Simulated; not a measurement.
# SiO2: properties at the relaxed cell

The task, for SiO2: see whether it has a gap, which orbitals make up the states near it and how charge is shared, locate the band edges and the effective masses, compare with the cell as listed and compute the optical spectrum.

Method: DFT LDA, scalar-relativistic, plane waves, PAW.

1 further run of the same task is left out (set aside as unsound or not needed). Runs told in other sessions of the task aren't counted.

## Step 1: The system as given

It takes space group Imma (No. 74, orthorhombic). The conventional cell has a = 5.230 Å, b = 9.476 Å, c = 8.873 Å, α = 90.00°, β = 90.00°, γ = 90.00°. Si (site symmetry m) is surrounded by 4 O at 1.59 to 1.61 Å. O (site symmetry mm2) has 2 Si at 1.61 Å in its first shell of neighbours. O (site symmetry 2) is surrounded by 2 Si at 1.60 Å. O (site symmetry 2/m) has 2 Si at 1.59 Å in its first shell of neighbours.

Coordinates:

```
Si O
1.0
    -2.61506    4.73787    4.43669
     2.61506   -4.73787    4.43669
     2.61506    4.73787   -4.43669
Si O
4 8
Direct
  0.92756 0.84410 0.08345
  0.73935 0.15590 0.58345
  0.07244 0.15590 0.91655
  0.26065 0.84410 0.41655
  0.12784 0.87784 0.25000
  0.87216 0.12216 0.75000
  0.79029 0.50000 0.79029
  0.20971 0.00000 0.70971
  0.20971 0.50000 0.20971
  0.79029 0.00000 0.29029
  0.00000 0.00000 0.00000
  0.50000 0.00000 0.50000
```

It goes back to an entry of the Materials Project, which need not be the stable form.

It is the result of an earlier relaxation at this level (volume 18.32 Å³/atom; gap on the mesh: 5.43 eV).

## Step 2: Electronic structure at the relaxed geometry

File input.yaml:

```yaml
crystal:
  lattice:
    - [-2.6150634497, 4.7378722631, 4.4366925933]
    - [2.6150634497, -4.7378722631, 4.4366925933]
    - [2.6150634497, 4.7378722631, -4.4366925933]
  atoms:
    - { symbol: Si, position: [0.9275554426, 0.8441015192, 0.0834539234] }
    - { symbol: Si, position: [0.7393524042, 0.1558984808, 0.5834539234] }
    - { symbol: Si, position: [0.0724445574, 0.1558984808, 0.9165460766] }
    - { symbol: Si, position: [0.2606475958, 0.8441015192, 0.4165460766] }
    - { symbol: O, position: [0.1278353233, 0.8778353233, 0.25] }
    - { symbol: O, position: [0.8721646767, 0.1221646767, 0.75] }
    - { symbol: O, position: [0.7902925, 0.5, 0.7902925] }
    - { symbol: O, position: [0.2097075, 0.0, 0.7097075] }
    - { symbol: O, position: [0.2097075, 0.5, 0.2097075] }
    - { symbol: O, position: [0.7902925, 0.0, 0.2902925] }
    - { symbol: O, position: [0.0, 0.0, 0.0] }
    - { symbol: O, position: [0.5, 0.0, 0.5] }
basis:
  ecutwfc: 420
kpoints:
  mp_grid: { grid: [6, 6, 6] }
  band_path:
    path:
      - [[0.0, 0.0, 0.0], [0.5, -0.5, 0.5], [0.3261619, -0.3261619, 0.6738381]]
      - [[-0.3261619, 0.3261619, 0.3261619], [0.0, 0.0, 0.0], [0.46922597, 0.46922597, -0.46922597]]
      - [[0.53077403, -0.46922597, 0.46922597], [0.5, -0.5, 0.5]]
      - [[0.0, 0.0, 0.0], [0.0, 0.5, 0.0], [0.25, 0.25, 0.25], [0.5, 0.0, 0.0], [0.0, 0.0, 0.0], [0.0, 0.0, 0.5], [0.25, 0.25, 0.25]]
    npoints: 10
hamiltonian:
  xc: lda
scf:
  occupations: { method: gaussian, width: 0.02 }
  n_extra_bands: 30
output:
  forces: true
  stress: true
  eigenvalues: true
  populations: true
  dos: { projected: true, de: 0.02, nscf_kmesh: { grid: [9, 9, 9] } }
  bader: false
```

Run with:

```
dft run input.yaml --threads 2 --pin off --max-ram 5120MiB --backend cpu --events-out ev --progress --plain --runs-dir out
```

Log:

```text
Warning: RAYON_NUM_THREADS=2 ignored (pool sized by the plan → 2); use --threads N
scf.n_extra_bands = 30 over 32 filled bands (N_el = 64.0): the run solves 62 bands
Engine: dft, x86_64-unknown-linux-gnu
Pseudopotentials: kind: paw
Pseudopotential: Si, paw, valence charge 4, recommended cutoff 420 eV (normal), Si.paw
Pseudopotential: O, paw, valence charge 6, recommended cutoff 420 eV (normal), O.paw
Functional definition: SPW92
  exchange = slater_x
  correlation = pw_c
Crystal: 12 atoms, lattice volume = 219.880 Å³
Basis set: ecut = 420 eV, 4281 PW (Γ)
Bands: 62, of which v1, the nominal top of the filled ones, is band 32 counted from 1 (31 counted from 0)
Symmetry: 8 space group operations
Space group: Imma (ITA 74), of the structure as read, at distance tolerance 6.0e-5 Å
k-points: 46 of 216
Non-local potential: Si, projectors of the file, l = 0: 2, l = 1: 2, l = 2: 2
Non-local potential: O, projectors of the file, l = 0: 2, l = 1: 2, l = 2: 1
PAW form: soft (Blöchl's): semilocal exchange-correlation on the pseudo side does not see the compensation charge
PAW frozen core: Si, regenerated for the run's functional, and the local potential with it (the file was generated under x = pbe(κ = 0.804, μ = 0.2195149727645171), c = pbe(β = 0.06672455060314922))
PAW frozen core: O, regenerated for the run's functional, and the local potential with it (the file was generated under x = pbe(κ = 0.804, μ = 0.2195149727645171), c = pbe(β = 0.06672455060314922))
PAW one-centre angular grid: Si, 110 points (default); XC on 64 Gauss nodes
PAW one-centre angular grid: O, 110 points (default); XC on 64 Gauss nodes
Initial density: superposition of atomic densities (neutral atoms: chi_scale 0, normalization atom), corrected by the library's trained network
Initial wavefunctions: pseudopotential atomic-orbital guess
Functional: x = slater, c = lda
SCF iter   1: F=—  HF=-6890.649412 eV  |F-HF|=—  |Δ(HF+E_count)|=         —  Δρ=1.13e-2  dr2=2.51e-1  ethr=1.77e-3  ⟨swp⟩=6.9  Hψ=14754  notcnv=0  defer=632
preconditioner: auto → Resta (q_TF=auto, 2.221 Å⁻¹)  ε∞=2.1  [insulator: Δε(μ)=5.266 eV  Ē_g=18.749 eV  σ=0.020 eV  W_gap=1.00  n_scr=40 (ndim 8)  ℏωp=20.0 eV  f_vac=0.373  D(μ)=0.00/eV (n_scr^D=0)  ε∞_Penn≈2.1  vacuum switching on, ρ_ref=2.5e-2 e/Å³]
SCF iter   2: F=—  HF=-6890.579435 eV  |F-HF|=—  |Δ(HF+E_count)|=   7.00e-2  Δρ=3.36e-3  dr2=7.89e-3  ethr=3.92e-4  ⟨swp⟩=2.1  Hψ=4528  notcnv=0  defer=1080
SCF iter   3: F=—  HF=-6890.577083 eV  |F-HF|=—  |Δ(HF+E_count)|=   2.35e-3  Δρ=1.29e-3  dr2=1.94e-3  ethr=1.23e-5  ⟨swp⟩=2.0  Hψ=3174  notcnv=0  defer=1080
SCF iter   4: F=—  HF=-6890.576494 eV  |F-HF|=—  |Δ(HF+E_count)|=   5.88e-4  Δρ=3.04e-4  dr2=1.27e-4  ethr=3.04e-6  ⟨swp⟩=3.0  Hψ=3380  notcnv=0  defer=1080
SCF iter   5: F=—  HF=-6890.576458 eV  |F-HF|=—  |Δ(HF+E_count)|=   3.69e-5  Δρ=5.80e-5  dr2=6.54e-6  ethr=1.99e-7  ⟨swp⟩=2.0  Hψ=2794  notcnv=0  defer=1080
SCF iter   6: F=—  HF=-6890.576477 eV  |F-HF|=—  |Δ(HF+E_count)|=   1.90e-5  Δρ=1.12e-5  dr2=2.98e-7  ethr=1.02e-8  ⟨swp⟩=2.0  Hψ=2851  notcnv=0  defer=1080
SCF iter   7: F=-6890.576477 eV  HF=-6890.576477 eV  |F-HF|=5.62e-9  |Δ(HF+E_count)|=   8.77e-8  Δρ=2.79e-6  dr2=1.12e-8  ethr=1.56e-10  ⟨swp⟩=15.4  Hψ=20117  notcnv=0
SCF 1 converged in 7 iterations: F = -6890.576477 eV  dr2 = 1.12e-8
NSCF: frozen V_eff on 114 k-points
NSCF: frozen V_eff on 125 k-points
SCF converged after 7 iterations
Free energy (F): -6890.576477 eV
Harris-Foulkes:  -6890.576477 eV  (|F-HF|=5.62e-9)
Internal energy: -6890.576477 eV  (E = F + TS)
E sigma→0 (E₀):  -6890.576477 eV
Fermi energy:    1.974801 eV
--- Per-component energies (eV) ---
  E_band       = -497.856261
  E_kinetic    = 1604.439649
  E_local      = -6047.009547  (includes V_loc(G=0)·N_el)
  E_nonlocal   = 502.557056
  E_hartree    = 2350.247278
  E_xc         = -802.501134
  E_vxc        = -939.062234  (∫ρ·V_xc dr)
  E_paw        = -3133.347547  (= ΣΔE_a)
  E_vpaw       = -319.299889  (= ΣTr[D̂ρ^β])
  E_aug_tail   = 0.021399  (compensation charges beyond the density's cutoff)
  E_ewald      = -1366.096325
  E_core_change = 1.112695  (= ΣΔE_core)
  E_smearing   = -0.000000  (= −TS)
  E_closure    = -0.000000  (closes the sum)
  Σ components = -6890.576477   (vs F -6890.576477, Δ=0.00e0)
--- Forces (eV/Å), atoms counted from 1 ---
  atom   1  Si     0.00000000     0.00071989     0.00495043
  atom   2  Si     0.00000000     0.00071989    -0.00495043
  atom   3  Si    -0.00000000    -0.00071989    -0.00495043
  atom   4  Si    -0.00000000    -0.00071989     0.00495043
  atom   5  O     -0.00000000     0.00000000    -0.00193958
  atom   6  O      0.00000000    -0.00000000     0.00193958
  atom   7  O      0.00000000    -0.00008095     0.00000000
  atom   8  O     -0.00000000     0.00008095     0.00000000
  atom   9  O     -0.00000000     0.00008095     0.00000000
  atom  10  O      0.00000000    -0.00008095     0.00000000
  atom  11  O      0.00000000     0.00000000     0.00000000
  atom  12  O     -0.00000000     0.00000000     0.00000000
  max |Σ_I F_I| component: 8.67e-19 eV/Å
--- Stress (GPa, compression-positive) ---
       -0.002610       0.000000      -0.000000
        0.000000      -0.046590      -0.000000
       -0.000000      -0.000000      -0.018847
  P = ⅓ Tr σ = -0.0227 GPa (-0.227 kbar)
--- Band table (eV; the first three rows and the last of 46) ---
  k-point 0: bands = ["-20.0738", "-19.1272", "-18.6156", "-18.5625", "-17.9844", "-17.9298", "-17.9177", "-17.9035", "-9.7474", "-9.3040", "-8.7327", "-6.6144", "-6.4938", "-6.4510", "-6.4282", "-5.8891", "-4.2596", "-4.0408", "-3.4321", "-3.3933", "-2.9082", "-2.9046", "-2.8682", "-2.8471", "-2.2621", "-2.2134", "-2.1979", "-2.0378", "-1.7909", "-1.4811", "-1.1950", "-0.7388", "4.6884", "7.6289", "7.9641", "8.1305", "8.3399", "8.3663", "8.7100", "9.0431", "9.0797", "9.4409", "9.5320", "9.8846", "10.6748", "11.1001", "11.1088", "11.3966", "11.4628", "11.5038", "11.7007", "11.9236", "12.2702", "12.5661", "12.8868", "13.0664", "14.4850", "14.6437", "14.7498", "14.8320", "15.1065", "15.2189"]
  k-point 1: bands = ["-20.0050", "-19.0805", "-18.8214", "-18.5202", "-17.9767", "-17.9259", "-17.9181", "-17.9062", "-9.7357", "-9.0102", "-8.7999", "-6.6160", "-6.5694", "-6.4833", "-6.3974", "-5.8718", "-4.2448", "-4.0820", "-3.5505", "-3.3311", "-3.0136", "-2.8978", "-2.8830", "-2.7591", "-2.3877", "-2.2490", "-2.2360", "-1.9049", "-1.7886", "-1.6655", "-1.1231", "-0.9025", "5.0008", "7.6224", "8.0514", "8.1472", "8.4419", "8.7272", "8.8128", "8.9624", "9.1786", "9.3795", "9.4756", "10.0987", "10.2453", "10.5139", "10.8601", "11.2828", "11.4761", "11.8216", "12.1629", "12.1749", "12.3598", "12.7711", "13.0722", "13.0963", "14.1476", "14.4501", "14.5222", "14.9240", "14.9779", "15.3222"]
  k-point 2: bands = ["-19.8070", "-19.1545", "-18.9513", "-18.6052", "-17.9575", "-17.9305", "-17.9135", "-17.9124", "-9.5717", "-8.9970", "-8.3679", "-7.0056", "-6.4997", "-6.4973", "-6.2777", "-5.9098", "-4.2356", "-4.1872", "-3.6097", "-3.3318", "-3.2076", "-2.9715", "-2.8138", "-2.5898", "-2.4984", "-2.3613", "-2.2079", "-2.0921", "-1.9914", "-1.4392", "-1.2715", "-1.0703", "5.8223", "7.6170", "8.1353", "8.1890", "8.3661", "8.4866", "9.0086", "9.1747", "9.5547", "9.6816", "9.7929", "9.8074", "9.8957", "10.2654", "10.9217", "10.9956", "11.7019", "11.8965", "12.0398", "12.1978", "12.6926", "12.8310", "13.3500", "13.5342", "13.6827", "14.2553", "14.3974", "14.8960", "14.9273", "15.1475"]
  k-point 45: bands = ["-19.6791", "-19.6094", "-19.1281", "-17.9482", "-17.9422", "-17.9170", "-17.9086", "-17.9055", "-10.7593", "-8.5064", "-7.5757", "-7.5445", "-6.7686", "-6.2755", "-6.0798", "-6.0629", "-4.1011", "-4.0356", "-3.7092", "-3.5978", "-3.1234", "-2.9349", "-2.8386", "-2.7059", "-2.5678", "-2.5216", "-2.3741", "-2.1029", "-1.3298", "-0.9954", "-0.9814", "-0.7580", "6.6083", "6.7214", "6.9592", "7.1080", "7.9040", "8.1457", "8.2404", "9.4236", "9.4366", "9.5024", "10.2044", "10.2152", "10.4113", "10.6125", "10.7610", "10.7786", "11.1480", "11.7667", "12.4625", "13.1003", "13.1362", "13.4754", "13.7107", "14.0494", "14.1391", "14.3032", "14.3755", "14.4273", "14.5077", "14.6095"]
--- Löwdin populations: 12 sites ---
  site symbol       q [e]
     0     Si      2.2187
     1     Si      2.2187
     2     Si      2.2187
     3     Si      2.2187
     4      O      6.7858
     5      O      6.7858
     6      O      6.7773
     7      O      6.7773
     8      O      6.7773
     9      O      6.7773
    10      O      6.7769
    11      O      6.7769
  spilling = 0.013915 (of n_electrons = 64.000000)
```

It took 24 s on 2 threads of AMD EPYC 9R45 (Zen 5), shared host; peak memory 1.2 GiB.

By site:

```csv
atom,Löwdin electrons
Si1,2.22
Si2,2.22
Si3,2.22
Si4,2.22
O5,6.79
O6,6.79
O7,6.78
O8,6.78
O9,6.78
O10,6.78
O11,6.78
O12,6.78
```

The Löwdin counts miss 0.89 of the 64 electrons, which the atomic orbitals do not span, so they are no charges.

bands.tsv at the labelled points (eV, zero at the valence-band top; the bands nearest the gap):

```
point  band 29  band 30  band 31  band 32  band 33  band 34  band 35  band 36
    Γ    -1.05    -0.74    -0.46     0.00     5.43     8.37     8.70     8.87
    X    -0.59    -0.26    -0.24    -0.02     7.35     7.46     7.70     7.85
   F0    -1.24    -0.59    -0.52    -0.20     7.96     8.11     8.20     8.42
   Σ0    -1.24    -0.59    -0.52    -0.20     7.96     8.11     8.20     8.42
    Γ    -1.05    -0.74    -0.46     0.00     5.43     8.37     8.70     8.87
   Λ0    -0.59    -0.26    -0.24    -0.03     7.30     7.47     7.65     7.94
   G0    -0.59    -0.26    -0.24    -0.03     7.30     7.47     7.65     7.94
    X    -0.59    -0.26    -0.24    -0.02     7.35     7.46     7.70     7.85
    Γ    -1.05    -0.74    -0.46     0.00     5.43     8.37     8.70     8.87
    R    -0.89    -0.85    -0.78    -0.22     7.64     7.73     8.38     8.47
    W    -0.87    -0.87    -0.44    -0.44     7.93     7.93     8.06     8.06
    S    -0.58    -0.56    -0.32    -0.17     6.40     6.92     8.51     9.01
    Γ    -1.05    -0.74    -0.46     0.00     5.43     8.37     8.70     8.87
    T    -0.98    -0.98    -0.43    -0.43     7.63     7.63     8.87     8.87
    W    -0.87    -0.87    -0.44    -0.44     7.93     7.93     8.06     8.06
```

Highest filled and lowest empty level along the path:

```
distance (1/Å)  highest filled (eV)  lowest empty (eV)
          0.00                 0.00               5.43
          0.27                -0.01               5.82
          0.53                -0.02               6.81
          0.75                -0.05               7.38
          0.91                -0.21               7.63
          1.08                -0.20               7.96
          1.32                -0.23               6.99
          1.63                -0.22               5.76
          1.93                -0.01               5.45
          2.20                -0.14               6.03
          2.46                -0.06               7.08
          2.54                -0.02               7.32
          2.56                -0.02               7.34
          2.57                -0.02               7.35
          2.78                -0.15               5.69
          3.06                -0.26               6.68
          3.30                -0.23               7.64
          3.44                -0.28               7.74
          3.57                -0.40               7.91
          3.78                -0.40               7.27
          4.02                -0.23               6.58
          4.25                -0.16               6.33
          4.44                -0.06               5.75
          4.64                 0.00               5.44
          4.89                -0.13               5.68
          5.17                -0.33               6.66
          5.41                -0.43               7.63
          5.55                -0.43               7.72
          5.69                -0.44               7.90
```

Counts of states by energy window (eV from the valence-band top), total and by projection:

```csv
from,to,total,Si 3p,O 2s,O 2p
-7,-6,1.91,0.28,0.04,1.44
-6,-5,8.16,1.62,0.01,6.42
-5,-4,0.00,0.00,0.00,0.00
-4,-3,4.00,0.43,0.26,3.22
-3,-2,10.10,0.53,0.13,9.22
-2,-1,10.60,0.33,0.13,9.94
-1,0,7.27,0.08,0.03,7.08
0,1,0.03,0.00,0.00,0.03
1,2,0.00,0.00,0.00,0.00
2,3,0.00,0.00,0.00,0.00
3,4,0.00,0.00,0.00,0.00
4,5,0.00,0.00,0.00,0.00
5,6,0.22,0.03,0.03,0.01
6,7,1.03,0.26,0.15,0.06
7,8,2.10,0.78,0.27,0.15
8,9,5.11,2.02,0.66,0.31
9,10,7.75,3.48,0.76,0.57
```

A further 22 or so states lie below the table's range.

## Step 3: Band edges anywhere in the zone

input.yaml: that of step 2 with these lines changed.

```diff
@@ -22,9 +22,3 @@
   mp_grid: { grid: [6, 6, 6] }
-  band_path:
-    path:
-      - [[0.0, 0.0, 0.0], [0.5, -0.5, 0.5], [0.3261619, -0.3261619, 0.6738381]]
-      - [[-0.3261619, 0.3261619, 0.3261619], [0.0, 0.0, 0.0], [0.46922597, 0.46922597, -0.46922597]]
-      - [[0.53077403, -0.46922597, 0.46922597], [0.5, -0.5, 0.5]]
-      - [[0.0, 0.0, 0.0], [0.0, 0.5, 0.0], [0.25, 0.25, 0.25], [0.5, 0.0, 0.0], [0.0, 0.0, 0.0], [0.0, 0.0, 0.5], [0.25, 0.25, 0.25]]
-    npoints: 10
+  band_path: { path: [VBM, CBM], npoints: 2 }
 hamiltonian:
@@ -33,9 +27,11 @@
   occupations: { method: gaussian, width: 0.02 }
-  n_extra_bands: 30
 output:
-  forces: true
-  stress: true
+  forces: false
+  stress: false
   eigenvalues: true
-  populations: true
-  dos: { projected: true, de: 0.02, nscf_kmesh: { grid: [9, 9, 9] } }
-  bader: false
+checkpoint:
+  read: start.run
+  write: ck
+  compress: false
+  write_wavefunctions: false
+  write_every: 100000
```

Run with:

```
dft run input.yaml --threads 2 --pin off --max-ram 5120MiB --backend cpu --events-out ev --progress --plain --runs-dir out
```

Log, shortened:

```text
[...]
SCF converged after 3 iterations
Free energy (F): -6890.576477 eV
[...]
E sigma→0 (E₀):  -6890.576477 eV
Fermi energy:    1.974782 eV
[...]
--- Band table (eV; the first three rows and the last of 46) ---
[...]
```

It took 8.9 s on 2 threads of AMD EPYC 9R45 (Zen 5), shared host; peak memory 0.68 GiB.

start.run is the saved state of the run that this one goes on from.

(Continued in part 2 of 3.)
